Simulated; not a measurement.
# Ga₂Br₂F₄: one molecule under many settings

How do the results and run time of Ga₂Br₂F₄ respond when the settings are drawn wide?

The runs use an electronic-structure code, Gaussian basis; the settings change from run to run.

### Step 1. The relaxed structure

The geometry comes from an earlier relaxation with PBE0-D4 in a triple-zeta def2 set; it is a stationary point, not always the lowest conformer.

SMILES `[F][Ga-]1([F])[Br+][Ga-]([F])([F])[Br+]1`, 8 atoms, charge 0, spin multiplicity 1.

Atoms are counted from 1 here; the program's logs count them from 0.

Bond lengths: F1–Ga2 1.735 Å, Ga2–F3 1.735 Å, Ga2–Br4 2.440 Å, Ga2–Br8 2.440 Å, Br4–Ga5 2.440 Å, Ga5–F6 1.735 Å, Ga5–F7 1.735 Å, Ga5–Br8 2.440 Å. Angles: F1–Ga2–F3 121.2°, F1–Ga2–Br4 109.3°, F1–Ga2–Br8 109.3°, F3–Ga2–Br4 109.3°, F3–Ga2–Br8 109.3°, Br4–Ga2–Br8 95.2°, Ga2–Br4–Ga5 84.8°, Br4–Ga5–F6 109.3°, Br4–Ga5–F7 109.3°, Br4–Ga5–Br8 95.2°, F6–Ga5–F7 121.2°, F6–Ga5–Br8 109.3°, F7–Ga5–Br8 109.4°, Ga2–Br8–Ga5 84.8°.

### Step 2. SPW92/6-31G

This run has multiplicity 3, restricted open-shell orbitals, coordinates scaled by 1.05.

The input, in.yaml:

```yaml
crystal:
  periodic: [false, false, false]
  atoms:
    - {symbol: F, position_ang: [2.736917, -0.965748, 0.989218]}
    - {symbol: Ga, position_ang: [0.986445, -1.285443, 0.600266]}
    - {symbol: F, position_ang: [0.255949, -2.937690, 0.832852]}
    - {symbol: Br, position_ang: [0.479246, -0.459647, -1.771890]}
    - {symbol: Ga, position_ang: [-0.986386, 1.285493, -0.600256]}
    - {symbol: F, position_ang: [-2.736461, 0.961901, -0.987768]}
    - {symbol: F, position_ang: [-0.259474, 2.939085, -0.834506]}
    - {symbol: Br, position_ang: [-0.476236, 0.462049, 1.772085]}
basis:
  gaussian: {orbitals: 6-31G}
magnetization: {spin_polarized: false, initial_magnetization: 2}
hamiltonian: {xc: {name: SPW92}}
```

Command:

```bash
$ dft run in.yaml --threads 8 --pin off --events-out ev --progress --plain --max-ram 18278MiB
```

The program printed:

```text
Functional definition: SPW92
  name "SPW92"
  cite "Dirac, Proc. Camb. Phil. Soc. 26, 376 (1930) doi:10.1017/S0305004100016108"
  cite "Slater, Phys. Rev. 81, 385 (1951) doi:10.1103/PhysRev.81.385"
  cite "Perdew & Wang, Phys. Rev. B 45, 13244 (1992) doi:10.1103/PhysRevB.45.13244"
  exchange = slater_x
  correlation = pw_c
1790 factors; their error is unknown
mean field evaluation 1: about -255240.7946 eV, gradient 7.9e1 eV
mean field evaluation 2: about -255050.7464 eV, gradient 3.1e2 eV
mean field evaluation 4: about -255244.7657 eV, gradient 4.5e1 eV
mean field evaluation 8: about -255250.9113 eV, gradient 1.7e1 eV
mean field evaluation 16: about -255251.6499 eV, gradient 9.9e-6 eV
mean field evaluation 32: about -255117.0056 eV, gradient 4.5e2 eV
mean field evaluation 64: about -255251.5720 eV, gradient 5.5e-1 eV
mean field evaluation 96: about -255251.1770 eV, gradient 8.3e-2 eV
mean field evaluation 128: about -255238.3974 eV, gradient 4.1e1 eV
mean field evaluation 160: about -255250.8294 eV, gradient 1.8e-1 eV
mean field -255251.64986565 eV, -9380.3251167804 hartree, gradient 2.7e-6 eV, S^2 2.000000; 12 other end points of the search recorded, 0 dependent functions left out
reference -255251.64992744 eV, -9380.3251190511 hartree; 85, 83 occupied and 67, 69 virtual orbitals, 1790 factors
Total energy: -255251.64992744 eV, -9380.3251190511 hartree
```

Wall time 11 s (8 threads of Arm Neoverse V2, shared host); peak memory 0.51 GiB.

### Step 3. PBE-QIDH/6-31G*

The input, in.yaml:

```yaml
crystal:
  periodic: [false, false, false]
  atoms:
    - {symbol: F, position_ang: [2.606588, -0.919760, 0.942112]}
    - {symbol: Ga, position_ang: [0.939471, -1.224232, 0.571682]}
    - {symbol: F, position_ang: [0.243761, -2.797800, 0.793193]}
    - {symbol: Br, position_ang: [0.456425, -0.437759, -1.687515]}
    - {symbol: Ga, position_ang: [-0.939415, 1.224279, -0.571673]}
    - {symbol: F, position_ang: [-2.606154, 0.916097, -0.940732]}
    - {symbol: F, position_ang: [-0.247118, 2.799129, -0.794768]}
    - {symbol: Br, position_ang: [-0.453558, 0.440047, 1.687700]}
basis:
  gaussian: {orbitals: "6-31G*"}
hamiltonian: {xc: {name: PBE-QIDH}}
output: {forces: true}
```

Launched as before.

The program printed, shortened:

```text
Functional definition: PBE-QIDH
  name "PBE-QIDH"
  cite "Brémond, Sancho-García, Pérez-Jiménez & Adamo, J. Chem. Phys. 141, 031101 (2014) doi:10.1063/1.4890314"
  cite "Perdew, Burke & Ernzerhof, Phys. Rev. Lett. 77, 3865 (1996) doi:10.1103/PhysRevLett.77.3865"
[...]
1788 factors; integrals over basis functions are off by at most 8.9e-4 eV
[...]
mean field -255596.17894241 eV, -9392.9863268209 hartree, gradient 3.1e-6 eV, S^2 0.000000; 0 other end points of the search recorded, 0 dependent functions left out
40 core orbitals not correlated: weight in the atoms' cores, before any rotation towards them, 1.000 or more for the frozen orbitals, at most 0.000 for the correlated occupied ones
reference -255596.17896382 eV, -9392.9863276077 hartree; 44, 44 occupied and 116, 116 virtual orbitals, 1788 factors
second order -52.44397902 eV of doubles, -0.00000000 eV of singles
[...]
Total energy: -255613.66029016 eV, -9393.6287545015 hartree
Atom 0 at     2.606588    -0.919760     0.942112 Å, force    -0.307731    -0.081533    -0.061868 eV/Å
Atom 1 at     0.939471    -1.224232     0.571682 Å, force     0.139305    -0.181798     0.084818 eV/Å
Atom 2 at     0.243761    -2.797800     0.793193 Å, force     0.152589     0.284380    -0.032686 eV/Å
Atom 3 at     0.456425    -0.437759    -1.687515 Å, force    -0.023063     0.021902     0.084800 eV/Å
Atom 4 at    -0.939415     1.224279    -0.571673 Å, force    -0.139585     0.181575    -0.084877 eV/Å
Atom 5 at    -2.606154     0.916097    -0.940732 Å, force     0.307728     0.082269     0.061455 eV/Å
Atom 6 at    -0.247118     2.799129    -0.794768 Å, force    -0.151924    -0.284576     0.033184 eV/Å
Atom 7 at    -0.453558     0.440047     1.687700 Å, force     0.022680    -0.022221    -0.084826 eV/Å
Dipole moment:     0.000866     0.000693     0.000066 e Å
```

It took 14 s on 8 threads of Arm Neoverse V2, shared host; peak memory 1 GiB.

Largest force 0.324 eV/Å, dipole 0.01 D.

### Step 4. B3LYP/def2-SVP

in.yaml, as its differences from that of step 3:

```diff
@@ -12,4 +12,4 @@
 basis:
-  gaussian: {orbitals: "6-31G*"}
-hamiltonian: {xc: {name: PBE-QIDH}}
+  gaussian: {orbitals: def2-SVP}
+hamiltonian: {xc: {name: B3LYP}}
 output: {forces: true}
```

Launched as before.

The program printed, shortened:

```text
Functional definition: B3LYP
  name "B3LYP"
  cite "Stephens, Devlin, Chabalowski & Frisch, J. Phys. Chem. 98, 11623 (1994) doi:10.1021/j100096a001"
  cite "Becke, Phys. Rev. A 38, 3098 (1988) doi:10.1103/PhysRevA.38.3098"
  cite "Lee, Yang & Parr, Phys. Rev. B 37, 785 (1988) doi:10.1103/PhysRevB.37.785"
  cite "Vosko, Wilk & Nusair, Can. J. Phys. 58, 1200 (1980) doi:10.1139/p80-159"
[...]
1748 factors; integrals over basis functions are off by at most 5.7e-4 eV
[...]
mean field -255689.21438818 eV, -9396.4053163915 hartree, gradient 1.1e-5 eV, S^2 0.000000; 0 other end points of the search recorded, 0 dependent functions left out
[...]
reference -255689.21469260 eV, -9396.4053275784 hartree; 84, 84 occupied and 100, 100 virtual orbitals, 1748 factors
Total energy: -255689.21469260 eV, -9396.4053275784 hartree
Atom 0 at     2.606588    -0.919760     0.942112 Å, force     0.297756     0.027568     0.073050 eV/Å
Atom 1 at     0.939471    -1.224232     0.571682 Å, force     0.050339    -0.065532     0.030600 eV/Å
Atom 2 at     0.243761    -2.797800     0.793193 Å, force    -0.098659    -0.287548     0.048265 eV/Å
Atom 3 at     0.456425    -0.437759    -1.687515 Å, force     0.113045    -0.108666    -0.418481 eV/Å
Atom 4 at    -0.939415     1.224279    -0.571673 Å, force    -0.050310     0.065561    -0.030631 eV/Å
Atom 5 at    -2.606154     0.916097    -0.940732 Å, force    -0.297672    -0.028146    -0.072998 eV/Å
Atom 6 at    -0.247118     2.799129    -0.794768 Å, force     0.098103     0.287758    -0.048311 eV/Å
Atom 7 at    -0.453558     0.440047     1.687700 Å, force    -0.112602     0.109005     0.418507 eV/Å
Dipole moment:     0.000870     0.000697     0.000066 e Å
```

It took 3.5 s on 8 threads of Arm Neoverse V2, shared host; peak memory 0.77 GiB.

Largest force 0.447 eV/Å, dipole 0.01 D.

### Step 5. wB97X-V/aug-cc-pVDZ

This run has atoms shaken by 0.08 Å, a grid of angular degree 11.

The input, in.yaml:

```yaml
crystal:
  periodic: [false, false, false]
  atoms:
    - {symbol: F, position_ang: [2.698706, -0.958111, 0.863260]}
    - {symbol: Ga, position_ang: [1.007156, -1.323784, 0.483480]}
    - {symbol: F, position_ang: [0.320259, -2.853660, 0.797623]}
    - {symbol: Br, position_ang: [0.524579, -0.461370, -1.638628]}
    - {symbol: Ga, position_ang: [-0.932033, 1.260056, -0.660375]}
    - {symbol: F, position_ang: [-2.510466, 0.919413, -1.007608]}
    - {symbol: F, position_ang: [-0.255437, 2.887540, -0.780155]}
    - {symbol: Br, position_ang: [-0.438766, 0.475775, 1.635367]}
basis:
  gaussian: {orbitals: aug-cc-pVDZ, final_grid: {core_spheres: 5, valence_spheres: 4, degree: 11}}
hamiltonian: {xc: {name: wB97X-V}}
```

Same command.

The program printed, shortened:

```text
Functional definition: wB97X-V
  name "wB97X-V"
  cite "Mardirossian & Head-Gordon, Phys. Chem. Chem. Phys. 16, 9904 (2014) doi:10.1039/C3CP54374A"
  cite "Becke, J. Chem. Phys. 107, 8554 (1997) doi:10.1063/1.475007"
  cite "Vydrov & Van Voorhis, J. Chem. Phys. 133, 244103 (2010) doi:10.1063/1.3521275"
[...]
      + integral(e_c_pw_opposite_spin*poly(b97_u_opposite, cos0, cos1)) + vv10(b, c)
2441 factors; integrals over basis functions are off by at most 2.1e-4 eV
617 factors; integrals over basis functions are off by at most 1.0e-5 eV
[...]
mean field -255696.56673612 eV, -9396.6755101946 hartree, gradient 3.0e-5 eV, S^2 0.000000; 0 other end points of the search recorded, 0 dependent functions left out
reference -255696.56673123 eV, -9396.6755100148 hartree; 84, 84 occupied and 152, 152 virtual orbitals, 2441 factors
Total energy: -255696.56673123 eV, -9396.6755100148 hartree
```

It took 8.5 s on 8 threads of Arm Neoverse V2, shared host; peak memory 1.7 GiB.

### Step 6. wB97X-V/cc-pVDZ

The input, in.yaml:

```yaml
crystal:
  periodic: [false, false, false]
  atoms:
    - {symbol: F, position_ang: [2.606588, -0.919760, 0.942112]}
    - {symbol: Ga, position_ang: [0.939471, -1.224232, 0.571682]}
    - {symbol: F, position_ang: [0.243761, -2.797800, 0.793193]}
    - {symbol: Br, position_ang: [0.456425, -0.437759, -1.687515]}
    - {symbol: Ga, position_ang: [-0.939415, 1.224279, -0.571673]}
    - {symbol: F, position_ang: [-2.606154, 0.916097, -0.940732]}
    - {symbol: F, position_ang: [-0.247118, 2.799129, -0.794768]}
    - {symbol: Br, position_ang: [-0.453558, 0.440047, 1.687700]}
basis:
  gaussian: {orbitals: cc-pVDZ}
hamiltonian: {xc: {name: wB97X-V}}
output: {forces: true}
```

The command is unchanged.

The program printed, shortened:

```text
Functional definition: wB97X-V
  name "wB97X-V"
  cite "Mardirossian & Head-Gordon, Phys. Chem. Chem. Phys. 16, 9904 (2014) doi:10.1039/C3CP54374A"
  cite "Becke, J. Chem. Phys. 107, 8554 (1997) doi:10.1063/1.475007"
  cite "Vydrov & Van Voorhis, J. Chem. Phys. 133, 244103 (2010) doi:10.1063/1.3521275"
[...]
      + integral(e_c_pw_opposite_spin*poly(b97_u_opposite, cos0, cos1)) + vv10(b, c)
1792 factors; integrals over basis functions are off by at most 3.6e-4 eV
330 factors; integrals over basis functions are off by at most 3.6e-6 eV
[...]
mean field -255695.31474856 eV, -9396.6295005004 hartree, gradient 5.2e-5 eV, S^2 0.000000; 0 other end points of the search recorded, 0 dependent functions left out
[...]
reference -255695.31474588 eV, -9396.6295004020 hartree; 84, 84 occupied and 80, 80 virtual orbitals, 1792 factors
Total energy: -255695.31474588 eV, -9396.6295004020 hartree
Atom 0 at     2.606588    -0.919760     0.942112 Å, force     0.478222     0.125096     0.096366 eV/Å
Atom 1 at     0.939471    -1.224232     0.571682 Å, force    -0.166380     0.217604    -0.101463 eV/Å
Atom 2 at     0.243761    -2.797800     0.793193 Å, force    -0.235486    -0.442111     0.051547 eV/Å
Atom 3 at     0.456425    -0.437759    -1.687515 Å, force     0.017722    -0.017175    -0.065907 eV/Å
Atom 4 at    -0.939415     1.224279    -0.571673 Å, force     0.167091    -0.217031     0.101478 eV/Å
Atom 5 at    -2.606154     0.916097    -0.940732 Å, force    -0.477914    -0.126136    -0.096083 eV/Å
Atom 6 at    -0.247118     2.799129    -0.794768 Å, force     0.234548     0.442657    -0.051837 eV/Å
Atom 7 at    -0.453558     0.440047     1.687700 Å, force    -0.017803     0.017096     0.065900 eV/Å
Dipole moment:     0.000857     0.000686     0.000065 e Å
```

Wall time 9.5 s (8 threads of Arm Neoverse V2, shared host); peak memory 1 GiB.

Largest force 0.504 eV/Å, dipole 0.01 D.

(Continued in part 2 of 2.)
